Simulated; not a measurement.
Crystal: CoIr.

```xyz
2
Lattice="2.6746 0.0000 0.0000 -1.3373 2.3163 0.0000 0.0000 0.0000 4.1025" Properties=species:S:1:pos:R:3 pbc="T T T"
Ir    1.3373    0.7721    2.0513
Co    0.0000    0.0000    0.0000
```

The cell comes from a database or a generator and needn't be the stable form of this composition.

- Program: an electronic-structure code
- Task: relaxation of cell and atoms
- Functional: PBE0
- Potentials or basis: built-in PAW
- Cutoff: 420 eV (not typed: the program's choice for these potentials)
- k mesh: 6 × 6 × 4
- Occupations: fermi-dirac, width 0.05 eV
- Spin: collinear spin, ferromagnetic start
- Starting moments: [0.6, 2.0] μB

At the start: volume 12.71 Å³/atom.

Where does the relaxation end?

It ends after 5 steps and the volume is 12.83 Å³/atom (+1.0 %); space group P-6m2 (No. 187, to 0.05 Å); moment 2.54 μB per cell.

The path:
```tsv
step	energy change (eV)	largest force (eV/Å)	volume (Å³)
1	0.0000	0.0000	25.42
2	-0.0171	0.0000	25.63
3	-0.0173	0.0000	25.69
4	-0.0174	0.0000	25.67
5	-0.0178	0.0000	25.67
```

Final structure:
```
CELL_PARAMETERS angstrom
2.65956 0.00000 0.00000
-1.32978 2.30325 0.00000
0.00000 0.00000 4.18990
ATOMIC_POSITIONS crystal
Ir 0.66667 0.33333 0.50000
Co 0.00000 0.00000 0.00000
```

Caveat: the k mesh is coarse (spacing up to 0.45 Å⁻¹), so the values aren't converged, least of all with exact exchange; the magnetic or orbital state may not be the lowest; the plane-wave basis is chosen anew once the cell has moved, so the energies of steps on either side of that aren't comparable; the PAW data sets come from PBE, with cores solved anew for the run's functional, which leaves a small shift of forces and pressure.

The PBE0 cell relaxation behind this (2 atoms in its input) took 2.1 min (wall time) on one NVIDIA H100 GPU, with 2 threads of AMD EPYC 7R13 (Zen 3). The host was shared with other jobs. The program was a development build.
